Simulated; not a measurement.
# AlBr2F: a spread of methods and bases

Aim: run AlBr2F under a spread of inputs, and see what each costs and gives.

Method: the settings change from run to run; program: unnamed code, Gaussian basis.

## 1. The molecule

An earlier PBE0-D4 in a triple-zeta def2 set relaxation fixed the geometry.

SMILES `[F][Al]([Br])[Br]`, 4 atoms, charge 0, spin multiplicity 1.

Atoms are counted from 1 here; the program's logs count them from 0.

Bond lengths: F1–Al2 1.634 Å, Al2–Br3 2.222 Å, Al2–Br4 2.222 Å. Angles: F1–Al2–Br3 119.0°, F1–Al2–Br4 119.0°, Br3–Al2–Br4 122.1°.

Geometry (Å):

```xyz
4
charge 0, multiplicity 1
F     0.0116    0.5857    1.6532
Al    0.0136    0.0289    0.1168
Br    1.4216   -1.5993   -0.4361
Br   -1.3912    0.9244   -1.3541
```

## 2. wPBEh/def2-TZVPP

in.yaml

```yaml
crystal:
  periodic: [false, false, false]
  atoms:
    - {symbol: F, position_ang: [0.011560, 0.585656, 1.653158]}
    - {symbol: Al, position_ang: [0.013604, 0.028871, 0.116754]}
    - {symbol: Br, position_ang: [1.421550, -1.599344, -0.436099]}
    - {symbol: Br, position_ang: [-1.391214, 0.924416, -1.354114]}
basis:
  gaussian: {orbitals: def2-TZVPP}
hamiltonian: {xc: {name: wPBEh}}
output: {forces: true}
```

Launch:

```
> dft run in.yaml --threads 4 --pin off --events-out ev --progress --plain --max-ram 10444MiB
```

Standard output (excerpt; [...] marks lines left out):

```text
Functional definition: wPBEh
  name "wPBEh"
  cite "Heyd, Scuseria & Ernzerhof, J. Chem. Phys. 118, 8207 (2003) doi:10.1063/1.1564060"
  cite "Krukau, Vydrov, Izmaylov & Scuseria, J. Chem. Phys. 125, 224106 (2006) doi:10.1063/1.2404663"
  cite "Heyd & Scuseria, J. Chem. Phys. 120, 7274 (2004) doi:10.1063/1.1668634"
  cite "Ernzerhof & Perdew, J. Chem. Phys. 109, 3313 (1998) doi:10.1063/1.476928"
  cite "Perdew, Burke & Ernzerhof, Phys. Rev. Lett. 77, 3865 (1996) doi:10.1103/PhysRevLett.77.3865"
  parent pbe
[...]
1282 factors; their error is unknown
67 factors; integrals over basis functions are off by at most 6.6e-7 eV
[...]
mean field -149391.55416195 eV, -5490.0383542194 hartree, gradient 2.2e-5 eV, S^2 0.000000; 0 other end points of the search recorded, 0 dependent functions left out
[...]
reference -149391.55419726 eV, -5490.0383555169 hartree; 46, 46 occupied and 123, 123 virtual orbitals, 1282 factors
Total energy: -149391.55419726 eV, -5490.0383555169 hartree
Atom 0 at     0.011560     0.585656     1.653158 Å, force    -0.000075     0.003350     0.010371 eV/Å
Atom 1 at     0.013604     0.028871     0.116754 Å, force     0.000529     0.007662     0.019481 eV/Å
Atom 2 at     1.421550    -1.599344    -0.436099 Å, force     0.027545    -0.030372    -0.005715 eV/Å
Atom 3 at    -1.391214     0.924416    -1.354114 Å, force    -0.027999     0.019359    -0.024137 eV/Å
Dipole moment:     0.000074    -0.046137    -0.126791 e Å
```

Run time: 3.2 s. Hardware: 4 threads of Intel Xeon Platinum 8259CL at 2.50GHz, shared host; peak memory 0.53 GiB.

Largest force 0.042 eV/Å, dipole 0.65 D.

## 3. B3LYP5/aug-cc-pVTZ

This run has charge +1, multiplicity 2.

Edit in.yaml of step 2 so:

```diff
@@ -8,4 +8,5 @@
 basis:
-  gaussian: {orbitals: def2-TZVPP}
-hamiltonian: {xc: {name: wPBEh}}
-output: {forces: true}
+  gaussian: {orbitals: aug-cc-pVTZ}
+total_charge: 1
+magnetization: {spin_polarized: true, initial_magnetization: 1}
+hamiltonian: {xc: {name: B3LYP5}}
```

Same command.

Standard output (excerpt; [...] marks lines left out):

```text
Functional definition: B3LYP5
  name "B3LYP5"
  cite "Stephens, Devlin, Chabalowski & Frisch, J. Phys. Chem. 98, 11623 (1994) doi:10.1021/j100096a001"
  cite "Becke, Phys. Rev. A 38, 3098 (1988) doi:10.1103/PhysRevA.38.3098"
  cite "Lee, Yang & Parr, Phys. Rev. B 37, 785 (1988) doi:10.1103/PhysRevB.37.785"
  cite "Vosko, Wilk & Nusair, Can. J. Phys. 58, 1200 (1980) doi:10.1139/p80-159"
[...]
1499 factors; their error is unknown
[...]
mean field -149397.47086697 eV, -5490.2557891182 hartree, gradient 1.0e-5 eV, S^2 0.754710; 5 other end points of the search recorded, 0 dependent functions left out
reference -149397.47111599 eV, -5490.2557982695 hartree; 46, 45 occupied and 168, 169 virtual orbitals, 1499 factors
Total energy: -149397.47111599 eV, -5490.2557982695 hartree
```

Wall time 27 s (4 threads of Intel Xeon Platinum 8259CL at 2.50GHz, shared host); peak memory 1.2 GiB.

⟨S²⟩ 0.755.

## 4. wB97X-V/def2-mTZVPP

Edit in.yaml of step 3 so:

```diff
@@ -8,5 +8,3 @@
 basis:
-  gaussian: {orbitals: aug-cc-pVTZ}
-total_charge: 1
-magnetization: {spin_polarized: true, initial_magnetization: 1}
-hamiltonian: {xc: {name: B3LYP5}}
+  gaussian: {orbitals: def2-mTZVPP}
+hamiltonian: {xc: {name: wB97X-V}}
```

The command is unchanged.

Standard output (excerpt; [...] marks lines left out):

```text
Functional definition: wB97X-V
  name "wB97X-V"
  cite "Mardirossian & Head-Gordon, Phys. Chem. Chem. Phys. 16, 9904 (2014) doi:10.1039/C3CP54374A"
  cite "Becke, J. Chem. Phys. 107, 8554 (1997) doi:10.1063/1.475007"
  cite "Vydrov & Van Voorhis, J. Chem. Phys. 133, 244103 (2010) doi:10.1063/1.3521275"
[...]
      + integral(e_c_pw_opposite_spin*poly(b97_u_opposite, cos0, cos1)) + vv10(b, c)
1039 factors; integrals over basis functions are off by at most 8.4e-4 eV
254 factors; integrals over basis functions are off by at most 7.7e-6 eV
[...]
mean field -149398.44662434 eV, -5490.2916475402 hartree, gradient 4.9e-5 eV, S^2 0.000000; 0 other end points of the search recorded, 0 dependent functions left out
reference -149398.44662264 eV, -5490.2916474777 hartree; 46, 46 occupied and 72, 72 virtual orbitals, 1039 factors
Total energy: -149398.44662264 eV, -5490.2916474777 hartree
```

Wall time 3.3 s (4 threads of Intel Xeon Platinum 8259CL at 2.50GHz, shared host).

## 5. B97/def2-mTZVP

Edit in.yaml of step 4 so:

```diff
@@ -8,3 +8,4 @@
 basis:
-  gaussian: {orbitals: def2-mTZVPP}
-hamiltonian: {xc: {name: wB97X-V}}
+  gaussian: {orbitals: def2-mTZVP}
+hamiltonian: {xc: {name: B97}}
+output: {forces: true}
```

Launched as before.

Standard output (excerpt; [...] marks lines left out):

```text
Functional definition: B97
  name "B97"
  cite "Becke, J. Chem. Phys. 107, 8554 (1997) doi:10.1063/1.475007"
[...]
      + integral(e_c_pw_opposite_spin*poly(b97_u_opposite, cos0, cos1, cos2))
976 factors; integrals over basis functions are off by at most 8.8e-4 eV
[...]
mean field -149404.60581008 eV, -5490.5179934415 hartree, gradient 4.9e-5 eV, S^2 0.000000; 0 other end points of the search recorded, 0 dependent functions left out
[...]
reference -149404.60583252 eV, -5490.5179942659 hartree; 46, 46 occupied and 67, 67 virtual orbitals, 976 factors
Total energy: -149404.60583252 eV, -5490.5179942659 hartree
Atom 0 at     0.011560     0.585656     1.653158 Å, force    -0.000528     0.129533     0.358578 eV/Å
Atom 1 at     0.013604     0.028871     0.116754 Å, force     0.000692    -0.049461    -0.137956 eV/Å
Atom 2 at     1.421550    -1.599344    -0.436099 Å, force     0.160496    -0.184059    -0.057749 eV/Å
Atom 3 at    -1.391214     0.924416    -1.354114 Å, force    -0.160659     0.103988    -0.162873 eV/Å
Dipole moment:     0.000067    -0.046748    -0.128435 e Å
```

It took 3 s on 4 threads of Intel Xeon Platinum 8259CL at 2.50GHz, shared host.

Largest force 0.381 eV/Å, dipole 0.66 D.

## 6. LC-wPBE/cc-pVTZ-DK

This run has charge +1, multiplicity 2, atoms shaken by 0.03 Å, a grid of angular degree 11.

in.yaml

```yaml
crystal:
  periodic: [false, false, false]
  atoms:
    - {symbol: F, position_ang: [0.028906, 0.602064, 1.660590]}
    - {symbol: Al, position_ang: [0.067874, 0.044872, 0.135621]}
    - {symbol: Br, position_ang: [1.406788, -1.576644, -0.335654]}
    - {symbol: Br, position_ang: [-1.406891, 0.935333, -1.341954]}
basis:
  gaussian: {orbitals: cc-pVTZ-DK, final_grid: {core_spheres: 5, valence_spheres: 4, degree: 11}}
total_charge: 1
magnetization: {spin_polarized: true, initial_magnetization: 1}
hamiltonian: {xc: {name: LC-wPBE}}
```

The command is unchanged.

Standard output (excerpt; [...] marks lines left out):

```text
Functional definition: LC-wPBE
  name "LC-wPBE"
  cite "Vydrov & Scuseria, J. Chem. Phys. 125, 234109 (2006) doi:10.1063/1.2409292"
  cite "Heyd & Scuseria, J. Chem. Phys. 120, 7274 (2004) doi:10.1063/1.1668634"
  cite "Ernzerhof & Perdew, J. Chem. Phys. 109, 3313 (1998) doi:10.1063/1.476928"
  cite "Perdew, Burke & Ernzerhof, Phys. Rev. Lett. 77, 3865 (1996) doi:10.1103/PhysRevLett.77.3865"
  parent pbe
[...]
1170 factors; their error is unknown
301 factors; integrals over basis functions are off by at most 5.5e-5 eV
[...]
mean field -151144.41785962 eV, -5554.4549069750 hartree, gradient 7.2e-6 eV, S^2 0.755565; 6 other end points of the search recorded, 0 dependent functions left out
reference -151144.41785963 eV, -5554.4549069753 hartree; 46, 45 occupied and 104, 105 virtual orbitals, 1170 factors
Total energy: -151144.41785963 eV, -5554.4549069753 hartree
Relativity: scalar
```

It took 7 s on 4 threads of Intel Xeon Platinum 8259CL at 2.50GHz, shared host; peak memory 0.55 GiB.

⟨S²⟩ 0.756.

## 7. r2SCAN/aug-cc-pVDZ

Options: D3(BJ) with three-body dispersion, high accuracy, the search for lower states set to off.

in.yaml

```yaml
crystal:
  periodic: [false, false, false]
  atoms:
    - {symbol: F, position_ang: [0.011560, 0.585656, 1.653158]}
    - {symbol: Al, position_ang: [0.013604, 0.028871, 0.116754]}
    - {symbol: Br, position_ang: [1.421550, -1.599344, -0.436099]}
    - {symbol: Br, position_ang: [-1.391214, 0.924416, -1.354114]}
basis:
  gaussian: {orbitals: aug-cc-pVDZ}
hamiltonian: {xc: {name: r2SCAN}, dispersion: d3bjatm}
accuracy: high
scf: {lower_state_search: off}
```

Launched as before.

Standard output (excerpt; [...] marks lines left out):

```text
Functional definition: r2SCAN
  name "r2SCAN"
  cite "Furness, Kaplan, Ning, Perdew & Sun, J. Phys. Chem. Lett. 11, 8208 (2020) doi:10.1021/acs.jpclett.0c02405"
  cite "Furness, Kaplan, Ning, Perdew & Sun, J. Phys. Chem. Lett. 11, 9248 (2020) doi:10.1021/acs.jpclett.0c03077"
  parent r2scan
[...]
2313 factors; integrals over basis functions are off by at most 4.3e-9 eV
[...]
mean field -149408.45169612 eV, -5490.6593271465 hartree, gradient 4.9e-8 eV, S^2 0.000000; 0 other end points of the search recorded, 0 dependent functions left out
reference -149408.45169767 eV, -5490.6593272034 hartree; 46, 46 occupied and 76, 76 virtual orbitals, 2313 factors
Total energy: -149408.47951315 eV, -5490.6603494036 hartree
Checks for a lower state left out: stability, starts, cluster_reference, orbital_swaps, neighbouring_geometries, increment
```

Wall time 5.5 s (4 threads of Intel Xeon Platinum 8259CL at 2.50GHz, shared host).

## 8. SPW92/def2-SVP

Set apart from the defaults: the search for lower states set to light.

Edit in.yaml of step 7 so:

```diff
@@ -8,5 +8,5 @@
 basis:
-  gaussian: {orbitals: aug-cc-pVDZ}
-hamiltonian: {xc: {name: r2SCAN}, dispersion: d3bjatm}
-accuracy: high
-scf: {lower_state_search: off}
+  gaussian: {orbitals: def2-SVP}
+hamiltonian: {xc: {name: SPW92}}
+scf: {lower_state_search: light}
+output: {forces: true}
```

Launched as before.

Standard output (excerpt; [...] marks lines left out):

```text
Functional definition: SPW92
  name "SPW92"
  cite "Dirac, Proc. Camb. Phil. Soc. 26, 376 (1930) doi:10.1017/S0305004100016108"
  cite "Slater, Phys. Rev. 81, 385 (1951) doi:10.1103/PhysRev.81.385"
  cite "Perdew & Wang, Phys. Rev. B 45, 13244 (1992) doi:10.1103/PhysRevB.45.13244"
[...]
1031 factors; their error is unknown
[...]
mean field -149151.21952985 eV, -5481.2062193942 hartree, gradient 4.4e-5 eV, S^2 0.000000; 0 other end points of the search recorded, 0 dependent functions left out
[...]
reference -149151.21956176 eV, -5481.2062205669 hartree; 46, 46 occupied and 50, 50 virtual orbitals, 1031 factors
Total energy: -149151.21956176 eV, -5481.2062205669 hartree
Atom 0 at     0.011560     0.585656     1.653158 Å, force    -0.000722     0.181811     0.502789 eV/Å
Atom 1 at     0.013604     0.028871     0.116754 Å, force     0.001404    -0.226960    -0.628017 eV/Å
Atom 2 at     1.421550    -1.599344    -0.436099 Å, force    -0.083796     0.097508     0.035523 eV/Å
Atom 3 at    -1.391214     0.924416    -1.354114 Å, force     0.083114    -0.052359     0.089705 eV/Å
Dipole moment:     0.000069    -0.043135    -0.118539 e Å
```

It took 0.55 s on 4 threads of Intel Xeon Platinum 8259CL at 2.50GHz, shared host.

Largest force 0.668 eV/Å, dipole 0.61 D.

## 9. wB97/def2-mTZVPP

Options: finite nuclei, the search for lower states set to light.

Edit in.yaml of step 8 so:

```diff
@@ -8,4 +8,4 @@
 basis:
-  gaussian: {orbitals: def2-SVP}
-hamiltonian: {xc: {name: SPW92}}
+  gaussian: {orbitals: def2-mTZVPP, nuclear_model: gaussian}
+hamiltonian: {xc: {name: wB97}}
 scf: {lower_state_search: light}
```

Launched as before.

Standard output (excerpt; [...] marks lines left out):

```text
Functional definition: wB97
  name "wB97"
  cite "Chai & Head-Gordon, J. Chem. Phys. 128, 084106 (2008) doi:10.1063/1.2834918"
  cite "Becke, J. Chem. Phys. 107, 8554 (1997) doi:10.1063/1.475007"
[...]
  # The coefficients of nought are those of the uniform gas.
[...]
      + integral(e_c_pw_opposite_spin*poly(b97_u_opposite, 1, cos1, cos2, cos3, cos4))
1115 factors; their error is unknown
328 factors; integrals over basis functions are off by at most 1.2e-5 eV
[...]
mean field -149420.14914028 eV, -5491.0892002906 hartree, gradient 2.4e-5 eV, S^2 0.000000; 0 other end points of the search recorded, 0 dependent functions left out
[...]
reference -149420.14913116 eV, -5491.0891999553 hartree; 46, 46 occupied and 72, 72 virtual orbitals, 1115 factors
Total energy: -149420.14913116 eV, -5491.0891999553 hartree
Atom 0 at     0.011560     0.585656     1.653158 Å, force    -0.000632     0.154156     0.426543 eV/Å
Atom 1 at     0.013604     0.028871     0.116754 Å, force     0.001160    -0.156175    -0.432707 eV/Å
Atom 2 at     1.421550    -1.599344    -0.436099 Å, force    -0.010854     0.010566    -0.000223 eV/Å
Atom 3 at    -1.391214     0.924416    -1.354114 Å, force     0.010325    -0.008547     0.006387 eV/Å
Dipole moment:    -0.000011    -0.028706    -0.078598 e Å
```

It took 2.7 s on 4 threads of Intel Xeon Platinum 8259CL at 2.50GHz, shared host.

Largest force 0.460 eV/Å, dipole 0.40 D.

## 10. SPW92/def2-SVP

This run has atoms shaken by 0.03 Å.

in.yaml

```yaml
crystal:
  periodic: [false, false, false]
  atoms:
    - {symbol: F, position_ang: [0.047621, 0.573519, 1.656089]}
    - {symbol: Al, position_ang: [-0.002117, 0.031753, 0.173926]}
    - {symbol: Br, position_ang: [1.420996, -1.537859, -0.446960]}
    - {symbol: Br, position_ang: [-1.372535, 0.852952, -1.334627]}
basis:
  gaussian: {orbitals: def2-SVP}
hamiltonian: {xc: {name: SPW92}}
```

Launched as before.

Standard output:

```text
Functional definition: SPW92
  name "SPW92"
  cite "Dirac, Proc. Camb. Phil. Soc. 26, 376 (1930) doi:10.1017/S0305004100016108"
  cite "Slater, Phys. Rev. 81, 385 (1951) doi:10.1103/PhysRev.81.385"
  cite "Perdew & Wang, Phys. Rev. B 45, 13244 (1992) doi:10.1103/PhysRevB.45.13244"
  exchange = slater_x
  correlation = pw_c
1031 factors; their error is unknown
mean field evaluation 1: about -149148.9562 eV, gradient 3.8e1 eV
mean field evaluation 2: about -149137.4020 eV, gradient 9.4e1 eV
mean field evaluation 4: about -149151.2098 eV, gradient 4.2e0 eV
mean field evaluation 8: about -149151.1203 eV, gradient 1.1e-1 eV
mean field -149151.12035817 eV, -5481.2025749023 hartree, gradient 6.7e-5 eV, S^2 0.000000; 0 other end points of the search recorded, 0 dependent functions left out
reference -149151.12039021 eV, -5481.2025760797 hartree; 46, 46 occupied and 50, 50 virtual orbitals, 1031 factors
Total energy: -149151.12039021 eV, -5481.2025760797 hartree
```

Run time: 0.4 s. Hardware: 4 threads of Intel Xeon Platinum 8259CL at 2.50GHz, shared host.

## 11. The runs in one table

```tsv
level	charge	multiplicity	geometry	functions	energy (eV)	time
wPBEh/def2-TZVPP	0	1	relaxed	169	-149391.554	3.2 s
B3LYP5/aug-cc-pVTZ	1	2	relaxed	214	-149397.471	27 s
wB97X-V/def2-mTZVPP	0	1	relaxed	118	-149398.447	3.3 s
B97/def2-mTZVP	0	1	relaxed	113	-149404.606	3 s
LC-wPBE/cc-pVTZ-DK	1	2	shaken	150	-151144.418	7 s
r2SCAN/aug-cc-pVDZ	0	1	relaxed	122	-149408.480	5.5 s
SPW92/def2-SVP	0	1	relaxed	96	-149151.220	0.55 s
wB97/def2-mTZVPP	0	1	relaxed	118	-149420.149	2.7 s
SPW92/def2-SVP	0	1	shaken	96	-149151.120	0.4 s
```

## 12. Outcome

```
                                         quantity                     value
                                             runs                         9
                                         quickest     SPW92/def2-SVP, 0.4 s
                                          slowest  B3LYP5/aug-cc-pVTZ, 27 s
spread of total energies, same state and geometry                  268.9 eV
                  dipole, same state and geometry            0.40 to 0.66 D
```

B3LYP5/aug-cc-pVTZ took 66 times as long as SPW92/def2-SVP. The jobs differ in tasks and options as well as level. Total energies at one charge and spin differ by 269 eV between levels, so only differences within one level mean anything. At the PBE0-D4/def2-TZVP geometry and in the same state, runs without warnings or point charges leave forces up to 0.67 eV/Å (SPW92/def2-SVP). At that geometry and state the dipole changes by 63 % between the lowest and highest value.
